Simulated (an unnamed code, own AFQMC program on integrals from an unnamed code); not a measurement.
**WCH₂ (singlet): quantum Monte Carlo beside coupled cluster, def2-TZVP**

How near does AFQMC come to the top of the ladder for WCH₂ (singlet)?

Method: def2-TZVP, frozen cores; program: unnamed code, Gaussian basis, and an in-house AFQMC program on its integrals; all values are calculated.

The runs, in order: CCSD(T) on RHF; CCSDT(Q) on RHF; PBE (unrestricted); r2SCAN (unrestricted); PBE0 (unrestricted); B3LYP (unrestricted); wB97M-V (unrestricted); B2PLYP (unrestricted); Phaseless AFQMC, CISD trial on RHF; Phaseless AFQMC, single-determinant trial on RHF; UHF; CCSD(T) on UHF; CCSDT(Q) on UHF; Phaseless AFQMC, CISD trial on UHF; Phaseless AFQMC, single-determinant trial on UHF.

11 further runs of the same task are left out: 3 that didn't finish, 8 set aside as unsound or not needed.

## (1) The geometry

The geometry is a PBE0/def2-TZVP stationary point (not a proven minimum). No spin-orbit coupling is included. Elements past krypton take def2 core potentials.

4 atoms, charge 0, spin multiplicity 1.

Atoms are counted from 1 here; the program's logs count them from 0.

Bond lengths: W1–C2 1.835 Å, C2–H3 1.090 Å, C2–H4 1.090 Å. Angles: W1–C2–H3 120.6°, W1–C2–H4 120.6°, H3–C2–H4 118.8°.

## (2) CCSD(T) on RHF

in.yaml

```yaml
crystal:
  periodic: [false, false, false]
  atoms:
    - {symbol: W, position_ang: [0.000000, 0.000000, 0.135754]}
    - {symbol: C, position_ang: [0.000000, 0.000000, -1.699551]}
    - {symbol: H, position_ang: [0.000000, -0.938755, -2.254253]}
    - {symbol: H, position_ang: [0.000000, 0.938755, -2.254253]}
basis:
  gaussian: {orbitals: def2-TZVP}
magnetization: {spin_polarized: false}
correlation: {method: ccsd_t, electrons: outside_noble_gas, hamiltonian_folder: ham}
```

The run is started by

```console
$ dft run in.yaml --threads 1 --pin off --events-out ev --progress --plain --max-ram 16896MiB --backend cuda --devices 0, --max-vram 18GiB
```

Standard output, shortened:

```text
Functional definition: HF
  name "HF"
  cite "Fock, Z. Phys. 61, 126 (1930) doi:10.1007/BF01340294"
  parent pbe
[...]
673 factors; integrals over basis functions are off by at most 1.1e-3 eV
[...]
mean field -2863.53370922 eV, -105.2329228409 hartree, gradient 8.4e-9 eV, S^2 0.000000; 15 other end points of the search recorded, 0 dependent functions left out; unrestricted orbitals would lower it
[...]
determinant -2863.53370922 eV, -105.2329228409 hartree, with singles and doubles -2872.89840939 eV, -105.5770692247 hartree
determinant -2863.49087469 eV, -105.2313487011 hartree, with singles and doubles -2872.88534256 eV, -105.5765890276 hartree
determinant -2862.41030328 eV, -105.1916384341 hartree, with singles and doubles -2872.10285850 eV, -105.5478332688 hartree
determinant -2861.13049731 eV, -105.1446064322 hartree, with singles and doubles -2870.52561446 eV, -105.4898706192 hartree
determinant -2863.53370922 eV, -105.2329228409 hartree, with singles and doubles -2872.83402521 eV, -105.5747031495 hartree
determinant -2863.49087469 eV, -105.2313487011 hartree, with singles and doubles -2872.82206396 eV, -105.5742635818 hartree
[...]
unrestricted determinant -2864.66865955 eV, -105.2746314963 hartree, S^2 2.0680
5 core orbitals not correlated: weight in the atoms' cores, before any rotation towards them, 0.996 or more for the frozen orbitals, at most 0.002 for the correlated occupied ones
reference -2863.49087469 eV, -105.2313487011 hartree; 6, 6 occupied and 72, 72 virtual orbitals, 673 factors
second order -8.95791558 eV of doubles, -0.00000000 eV of singles
cycle   1  -9.33119357 eV  change   -4.3e-6 eV  update   4.9e-6
perturbative correction -0.60981127 eV, -0.0224101509 hartree
Total energy: -2873.43187954 eV, -105.5966738909 hartree
```

It took 8 s on 1 × NVIDIA H100 80GB HBM3 with 1 thread of AMD EPYC 7R13 (Zen 3), shared host; peak host memory 1.7 GiB.

From the report: correlation -9.9410 eV; T1 0.028; largest double amplitude 0.11.

This run also writes the integrals to the folder ham.

## (3) CCSDT(Q) on RHF

in.yaml, as its differences from that of step 2:

```diff
@@ -10,2 +10,2 @@
 magnetization: {spin_polarized: false}
-correlation: {method: ccsd_t, electrons: outside_noble_gas, hamiltonian_folder: ham}
+correlation: {method: ccsdt_q, electrons: outside_noble_gas}
```

The command is unchanged.

Standard output, shortened:

```text
Functional definition: HF
  name "HF"
  cite "Fock, Z. Phys. 61, 126 (1930) doi:10.1007/BF01340294"
  parent pbe
[...]
1223 factors; integrals over basis functions are off by at most 1.7e-7 eV
[...]
mean field -2863.53372082 eV, -105.2329232672 hartree, gradient 4.2e-7 eV, S^2 0.000000; 15 other end points of the search recorded, 0 dependent functions left out; unrestricted orbitals would lower it
[...]
determinant -2863.53372082 eV, -105.2329232672 hartree, with singles and doubles -2872.89841859 eV, -105.5770695626 hartree
determinant -2863.49088630 eV, -105.2313491275 hartree, with singles and doubles -2872.88537386 eV, -105.5765901775 hartree
determinant -2862.41031360 eV, -105.1916388136 hartree, with singles and doubles -2872.10242804 eV, -105.5478174495 hartree
[...]
determinant -2862.41031360 eV, -105.1916388136 hartree, with singles and doubles -2872.01239850 eV, -105.5445089250 hartree
determinant -2861.13051075 eV, -105.1446069261 hartree, with singles and doubles -2870.45774191 eV, -105.4873763490 hartree
determinant -2863.49088630 eV, -105.2313491275 hartree, with singles and doubles -2872.82208318 eV, -105.5742642880 hartree
unrestricted determinant -2864.66867171 eV, -105.2746319433 hartree, S^2 2.0680
5 core orbitals not correlated: weight in the atoms' cores, before any rotation towards them, 0.996 or more for the frozen orbitals, at most 0.002 for the correlated occupied ones
reference -2863.49088630 eV, -105.2313491275 hartree; 6, 6 occupied and 72, 72 virtual orbitals, 1223 factors
second order -8.95794570 eV of doubles, -0.00000000 eV of singles
cycle   1  -8.78503640 eV  change    1.7e-1 eV  update   1.5e-1
[...]
cycle   2  -9.99567571 eV  change    1.3e-7 eV  update   1.0e-6
perturbative correction -0.06655351 eV, -0.0024457963 hartree
Total energy: -2873.55311551 eV, -105.6011292308 hartree
```

Run time: 13 s. Hardware: 1 × NVIDIA H100 80GB HBM3 with 1 thread of AMD EPYC 7R13 (Zen 3), shared host; peak host memory 1.7 GiB.

From the report: correlation -10.0622 eV; T1 0.028; largest double amplitude 0.22.

## (4) PBE (unrestricted)

in.yaml, as its differences from that of step 3:

```diff
@@ -9,3 +9,4 @@
   gaussian: {orbitals: def2-TZVP}
-magnetization: {spin_polarized: false}
-correlation: {method: ccsdt_q, electrons: outside_noble_gas}
+magnetization: {spin_polarized: true, initial_magnetization: 0}
+hamiltonian: {xc: {name: PBE}}
+output: {orbitals: {seedname: orbitals}}
```

The run is started by

```console
$ dft run in.yaml --threads 1 --pin off --events-out ev --progress --plain --max-ram 5632MiB --backend cpu
```

Standard output, shortened:

```text
Functional definition: PBE
  name "PBE"
  cite "Perdew, Burke & Ernzerhof, Phys. Rev. Lett. 77, 3865 (1996) doi:10.1103/PhysRevLett.77.3865"
  parent pbe
[...]
592 factors; their error is unknown
[...]
mean field -2890.21411732 eV, -106.2134097542 hartree, gradient 2.1e-6 eV, S^2 1.602814; 30 other end points of the search recorded, 0 dependent functions left out
reference -2890.21415191 eV, -106.2134110252 hartree; 11, 11 occupied and 72, 72 virtual orbitals, 592 factors
Total energy: -2890.21415191 eV, -106.2134110252 hartree
```

It took 42 s on 1 thread of AMD EPYC 7R13 (Zen 3), shared host; peak memory 1.7 GiB.

From the report: ⟨S²⟩ of the determinant 1.603 (pure singlet: 0.00). The determinant is far from a pure spin state, so its energy mixes those of several spin states (harmless only where they are near-degenerate, as at dissociation).

## (5) r2SCAN (unrestricted)

in.yaml, as its differences from that of step 4:

```diff
@@ -10,3 +10,2 @@
 magnetization: {spin_polarized: true, initial_magnetization: 0}
-hamiltonian: {xc: {name: PBE}}
-output: {orbitals: {seedname: orbitals}}
+hamiltonian: {xc: {name: r2SCAN}}
```

Same command.

Standard output, shortened:

```text
Functional definition: r2SCAN
  name "r2SCAN"
  cite "Furness, Kaplan, Ning, Perdew & Sun, J. Phys. Chem. Lett. 11, 8208 (2020) doi:10.1021/acs.jpclett.0c02405"
  cite "Furness, Kaplan, Ning, Perdew & Sun, J. Phys. Chem. Lett. 11, 9248 (2020) doi:10.1021/acs.jpclett.0c03077"
  parent r2scan
[...]
592 factors; their error is unknown
[...]
mean field -2890.99578215 eV, -106.2421354067 hartree, gradient 9.6e-6 eV, S^2 1.734720; 29 other end points of the search recorded, 0 dependent functions left out
reference -2890.99579908 eV, -106.2421360290 hartree; 11, 11 occupied and 72, 72 virtual orbitals, 592 factors
Total energy: -2890.99579908 eV, -106.2421360290 hartree
```

Run time: 86 s. Hardware: 1 thread of AMD EPYC 7R13 (Zen 3), shared host; peak memory 1.8 GiB.

From the report: ⟨S²⟩ of the determinant 1.735 (pure singlet: 0.00). The determinant is far from a pure spin state, so its energy mixes those of several spin states (harmless only where they are near-degenerate, as at dissociation).

## (6) PBE0 (unrestricted)

in.yaml, as its differences from that of step 5:

```diff
@@ -10,2 +10,3 @@
 magnetization: {spin_polarized: true, initial_magnetization: 0}
-hamiltonian: {xc: {name: r2SCAN}}
+hamiltonian: {xc: {name: PBE0}}
+output: {orbitals: {seedname: orbitals}}
```

The command is unchanged.

Standard output, shortened:

```text
Functional definition: PBE0
  name "PBE0"
  cite "Adamo & Barone, J. Chem. Phys. 110, 6158 (1999) doi:10.1063/1.478522"
  cite "Perdew, Burke & Ernzerhof, Phys. Rev. Lett. 77, 3865 (1996) doi:10.1103/PhysRevLett.77.3865"
  parent pbe
[...]
668 factors; their error is unknown
[...]
mean field -2888.86941056 eV, -106.1639926922 hartree, gradient 4.2e-6 eV, S^2 1.648684; 15 other end points of the search recorded, 0 dependent functions left out
reference -2888.86943645 eV, -106.1639936434 hartree; 11, 11 occupied and 72, 72 virtual orbitals, 668 factors
Total energy: -2888.86943645 eV, -106.1639936434 hartree
```

It took 22 s on 1 thread of AMD EPYC 7R13 (Zen 3), shared host; peak memory 1.8 GiB.

From the report: ⟨S²⟩ of the determinant 1.649 (pure singlet: 0.00). The determinant is far from a pure spin state, so its energy mixes those of several spin states (harmless only where they are near-degenerate, as at dissociation).

## (7) B3LYP (unrestricted)

in.yaml, as its differences from that of step 6:

```diff
@@ -10,3 +10,2 @@
 magnetization: {spin_polarized: true, initial_magnetization: 0}
-hamiltonian: {xc: {name: PBE0}}
-output: {orbitals: {seedname: orbitals}}
+hamiltonian: {xc: {name: B3LYP}}
```

Launched as before.

Standard output, shortened:

```text
Functional definition: B3LYP
  name "B3LYP"
  cite "Stephens, Devlin, Chabalowski & Frisch, J. Phys. Chem. 98, 11623 (1994) doi:10.1021/j100096a001"
  cite "Becke, Phys. Rev. A 38, 3098 (1988) doi:10.1103/PhysRevA.38.3098"
  cite "Lee, Yang & Parr, Phys. Rev. B 37, 785 (1988) doi:10.1103/PhysRevB.37.785"
  cite "Vosko, Wilk & Nusair, Can. J. Phys. 58, 1200 (1980) doi:10.1139/p80-159"
[...]
661 factors; their error is unknown
[...]
mean field -2891.40110911 eV, -106.2570308979 hartree, gradient 6.6e-6 eV, S^2 1.468401; 11 other end points of the search recorded, 0 dependent functions left out
reference -2891.40130364 eV, -106.2570380467 hartree; 11, 11 occupied and 72, 72 virtual orbitals, 661 factors
Total energy: -2891.40130364 eV, -106.2570380467 hartree
```

It took 34 s on 1 thread of AMD EPYC 7R13 (Zen 3), shared host; peak memory 1.8 GiB.

From the report: ⟨S²⟩ of the determinant 1.468 (pure singlet: 0.00). The determinant is far from a pure spin state, so its energy mixes those of several spin states (harmless only where they are near-degenerate, as at dissociation).

## (8) wB97M-V (unrestricted)

in.yaml, as its differences from that of step 7:

```diff
@@ -10,2 +10,3 @@
 magnetization: {spin_polarized: true, initial_magnetization: 0}
-hamiltonian: {xc: {name: B3LYP}}
+hamiltonian: {xc: {name: wB97M-V}}
+output: {orbitals: {seedname: orbitals}}
```

The command is unchanged.

Standard output, shortened:

```text
Functional definition: wB97M-V
  name "wB97M-V"
  cite "Mardirossian & Head-Gordon, J. Chem. Phys. 144, 214110 (2016) doi:10.1063/1.4952647"
  cite "Becke, J. Chem. Phys. 107, 8554 (1997) doi:10.1063/1.475007"
  cite "Vydrov & Van Voorhis, J. Chem. Phys. 133, 244103 (2010) doi:10.1063/1.3521275"
  # Of w^i u^j: cxij and so on, Table III.
[...]
  gx(w, u) = 1 - cx + cx01*u + cx10*w
  gss(w, u) = css00 + css04*u^4 + css10*w + css20*w^2 + css43*w^4*u^3
  gos(w, u) = cos00 + cos10*w + (cos20 + cos21*u)*w^2 + (cos60 + cos61*u)*w^6
[...]
      + integral(e_c_pw_mod_opposite_spin*gos(b97_w_opposite, b97_u_opposite)) + vv10(b, c)
636 factors; their error is unknown
157 factors; integrals over basis functions are off by at most 1.9e-5 eV
[...]
mean field -2887.16235356 eV, -106.1012595042 hartree, gradient 7.9e-6 eV, S^2 1.406691; 11 other end points of the search recorded, 0 dependent functions left out
reference -2887.16239484 eV, -106.1012610214 hartree; 11, 11 occupied and 72, 72 virtual orbitals, 636 factors
Total energy: -2887.16239484 eV, -106.1012610214 hartree
```

It took 73 s on 1 thread of AMD EPYC 7R13 (Zen 3), shared host; peak memory 1.8 GiB.

From the report: ⟨S²⟩ of the determinant 1.407 (pure singlet: 0.00). The determinant is far from a pure spin state, so its energy mixes those of several spin states (harmless only where they are near-degenerate, as at dissociation).

## (9) B2PLYP (unrestricted)

in.yaml, as its differences from that of step 8:

```diff
@@ -10,3 +10,3 @@
 magnetization: {spin_polarized: true, initial_magnetization: 0}
-hamiltonian: {xc: {name: wB97M-V}}
-output: {orbitals: {seedname: orbitals}}
+hamiltonian: {xc: {name: B2PLYP}}
+correlation: {electrons: outside_noble_gas}
```

Launched as before.

Standard output, shortened:

```text
Functional definition: B2PLYP
  name "B2PLYP"
  cite "Grimme, J. Chem. Phys. 124, 034108 (2006) doi:10.1063/1.2148954"
  cite "Becke, Phys. Rev. A 38, 3098 (1988) doi:10.1103/PhysRevA.38.3098"
  cite "Lee, Yang & Parr, Phys. Rev. B 37, 785 (1988) doi:10.1103/PhysRevB.37.785"
[...]
673 factors; integrals over basis functions are off by at most 1.1e-3 eV
[...]
mean field -2881.07362833 eV, -105.8775029791 hartree, gradient 3.9e-6 eV, S^2 1.592465; 14 other end points of the search recorded, 0 dependent functions left out
5 core orbitals not correlated: weight in the atoms' cores, before any rotation towards them, 0.998 or more for the frozen orbitals, at most 0.001 for the correlated occupied ones
reference -2881.07375065 eV, -105.8775074744 hartree; 6, 6 occupied and 72, 72 virtual orbitals, 673 factors
second order -10.93014663 eV of doubles, -0.00000000 eV of singles
Total energy: -2884.02489024 eV, -105.9859598540 hartree
```

It took 33 s on 1 thread of AMD EPYC 7R13 (Zen 3), shared host; peak memory 1.8 GiB.

From the report: ⟨S²⟩ of the determinant 1.592 (pure singlet: 0.00). The determinant is far from a pure spin state, so its energy mixes those of several spin states (harmless only where they are near-degenerate, as at dissociation).

## (10) Phaseless AFQMC, CISD trial on RHF

It reads the integrals that the CCSD(T) run on this determinant wrote.

The run is started by

```console
$ afqmc ham --method phaseless --trial cisd --walkers 4000 --populations 20 --least-time 60 --time-step 0.005 --steps-per-block 50 --equilibration-blocks 40 --max-blocks 4000 --target-error 0.00021 --factor-cut 1e-05 --seed 1236 --release-times 0.24,0.5,1,1.5 --release-step 0.02 --release-every 3 --taylor-order 6
```

Standard output:

```text
orbitals 78  electrons 6 6  factors 627 of 673
reference energy -105.23134870 Eh
CCSD correlation -0.34291481 Eh in 21 cycles, weight of the determinant in the CISD state 0.7991
energy of the start -105.574264 Eh
 block  time / (1/Eh)  mean weight  energy / Eh
     1     0.250  1.0000  -105.568633
     2     0.500  0.9995  -105.572889
     3     0.750  1.0002  -105.577675
     4     1.000  1.0000  -105.581680
     5     1.250  1.0001  -105.585235
     6     1.500  1.0000  -105.587202
     7     1.750  1.0004  -105.588440
     8     2.000  0.9999  -105.589756
     9     2.250  0.9996  -105.590310
    10     2.500  1.0000  -105.591750
    13     3.250  1.0000  -105.593061
    16     4.000  0.9996  -105.594072
    19     4.750  0.9997  -105.595795
    22     5.500  0.9997  -105.596387
    25     6.250  1.0000  -105.595270
    28     7.000  1.0000  -105.596214
    31     7.750  0.9997  -105.600259
    34     8.500  0.9997  -105.597242
    37     9.250  1.0003  -105.598347
    40    10.000  1.0002  -105.596497
    43    10.750  0.9996  -105.597410
    46    11.500  1.0001  -105.597816
    49    12.250  1.0000  -105.597934
    52    13.000  0.9998  -105.594623
    55    13.750  1.0000  -105.596593
    58    14.500  1.0004  -105.595972
    61    15.250  1.0003  -105.598369
    64    16.000  0.9998  -105.595203
    67    16.750  0.9997  -105.597606
    70    17.500  1.0001  -105.596536
    73    18.250  1.0001  -105.593149
    76    19.000  1.0001  -105.595768
    79    19.750  1.0002  -105.598991
    82    20.500  1.0004  -105.597902
    85    21.250  0.9998  -105.596961
    88    22.000  1.0001  -105.595278
    91    22.750  0.9998  -105.597009
    94    23.500  0.9997  -105.597145
    97    24.250  0.9998  -105.597577
   100    25.000  0.9998  -105.597211
   103    25.750  1.0003  -105.598083
   106    26.500  1.0002  -105.595401
   109    27.250  0.9999  -105.595752
   112    28.000  1.0003  -105.598885
   115    28.750  0.9999  -105.599620
   118    29.500  0.9998  -105.601471
   121    30.250  1.0002  -105.597184
   124    31.000  1.0000  -105.596646
   127    31.750  1.0003  -105.596030
   130    32.500  1.0002  -105.596680
   133    33.250  1.0000  -105.595974
   136    34.000  1.0002  -105.600685
   139    34.750  0.9996  -105.597163
   142    35.500  1.0001  -105.595173
   145    36.250  1.0004  -105.593984
   148    37.000  1.0000  -105.596405
error from the spread of 20 populations
released: time / (1/Eh)  energy / Eh  error  mean overlap
  0.24  -105.597840  0.000246  0.9980
  0.50  -105.598357  0.000255  0.9968
  1.00  -105.599372  0.000306  0.9965
  1.50  -105.599305  0.000483  0.9948
energy -105.597020 +/- 0.000172 Eh
```

Hardware: 1 × NVIDIA H100 80GB HBM3 with 2 threads of AMD EPYC 7R13 (Zen 3), shared host.

Energy -2873.4413 ± 0.0047 eV. Caveats: constraint bias not in the error.

## (11) Phaseless AFQMC, single-determinant trial on RHF

It reads the integrals that the CCSD(T) run on this determinant wrote.

The run is started by

```console
$ afqmc ham --method phaseless --trial hf --walkers 4000 --populations 20 --least-time 40 --time-step 0.005 --steps-per-block 20 --equilibration-blocks 160 --max-blocks 4000 --target-error 0.0010500000000000002 --factor-cut 1e-05 --seed 433 --taylor-order 6
```

Standard output:

```text
orbitals 78  electrons 6 6  factors 627 of 673
reference energy -105.23134870 Eh
CCSD correlation -0.34291481 Eh in 21 cycles, weight of the determinant in the CISD state 0.7991
energy of the start -105.231349 Eh
 block  time / (1/Eh)  mean weight  energy / Eh
     1     0.100  1.0014  -105.307718
     2     0.200  1.0020  -105.361375
     3     0.300  1.0025  -105.402100
     4     0.400  1.0019  -105.432578
     5     0.500  1.0018  -105.456655
     6     0.600  1.0015  -105.477687
     7     0.700  1.0016  -105.496990
     8     0.800  1.0011  -105.507518
     9     0.900  1.0010  -105.517480
    10     1.000  1.0007  -105.526500
    15     1.500  0.9999  -105.561141
    22     2.200  1.0000  -105.571887
    29     2.900  1.0004  -105.577390
    36     3.600  0.9998  -105.586701
    43     4.300  0.9997  -105.587930
    50     5.000  1.0004  -105.589297
    57     5.700  0.9997  -105.590428
    64     6.400  0.9999  -105.592462
    71     7.100  0.9995  -105.595068
    78     7.800  0.9992  -105.596226
    85     8.500  1.0002  -105.599156
    92     9.200  1.0003  -105.607225
    99     9.900  1.0003  -105.601341
   106    10.600  0.9997  -105.601698
   113    11.300  1.0003  -105.603291
   120    12.000  0.9993  -105.605650
   127    12.700  0.9998  -105.598014
   134    13.400  0.9995  -105.602792
   141    14.100  1.0001  -105.602589
   148    14.800  1.0001  -105.584248
   155    15.500  1.0003  -105.595893
   162    16.200  0.9996  -105.595220
   169    16.900  0.9996  -105.611120
   176    17.600  0.9995  -105.601762
   183    18.300  0.9997  -105.601360
   190    19.000  0.9999  -105.593297
   197    19.700  0.9999  -105.586152
   204    20.400  1.0001  -105.590026
   211    21.100  0.9996  -105.592461
   218    21.800  0.9999  -105.597773
   225    22.500  1.0000  -105.591860
   232    23.200  1.0002  -105.593428
   239    23.900  0.9999  -105.589244
   246    24.600  1.0003  -105.595755
   253    25.300  0.9995  -105.591294
   260    26.000  0.9999  -105.605945
   267    26.700  0.9999  -105.601183
   274    27.400  0.9999  -105.600645
   281    28.100  0.9996  -105.596564
   288    28.800  0.9999  -105.589761
error from the spread of 20 populations
energy -105.595832 +/- 0.001596 Eh
```

Hardware: 1 × NVIDIA H100 80GB HBM3 with 2 threads of AMD EPYC 7R13 (Zen 3), shared host.

Energy -2873.4090 ± 0.0434 eV. Caveats: constraint bias not in the error; error above the target.

## (12) UHF

in.yaml, as its differences from that of step 9:

```diff
@@ -10,3 +10,3 @@
 magnetization: {spin_polarized: true, initial_magnetization: 0}
-hamiltonian: {xc: {name: B2PLYP}}
-correlation: {electrons: outside_noble_gas}
+hamiltonian: {xc: hf}
+output: {orbitals: {seedname: orbitals}}
```

The run is started by

```console
$ dft run in.yaml --threads 1 --pin off --events-out ev --progress --plain --max-ram 16896MiB --backend cuda --devices 0, --max-vram 18GiB
```

Standard output, shortened:

```text
Functional definition: HF
  name "HF"
  cite "Fock, Z. Phys. 61, 126 (1930) doi:10.1007/BF01340294"
  parent pbe
[...]
830 factors; their error is unknown
[...]
mean field -2864.66862087 eV, -105.2746300748 hartree, gradient 2.1e-6 eV, S^2 2.067963; 14 other end points of the search recorded, 0 dependent functions left out
reference -2864.66862087 eV, -105.2746300748 hartree; 11, 11 occupied and 72, 72 virtual orbitals, 830 factors
Total energy: -2864.66862087 eV, -105.2746300748 hartree
```

It took 13 s on 1 × NVIDIA H100 80GB HBM3 with 1 thread of AMD EPYC 7R13 (Zen 3), shared host; peak host memory 1.8 GiB.

From the report: ⟨S²⟩ of the determinant 2.068 (pure singlet: 0.00). The determinant is far from a pure spin state, so its energy mixes those of several spin states (harmless only where they are near-degenerate, as at dissociation).

[end of part 1 of 2]
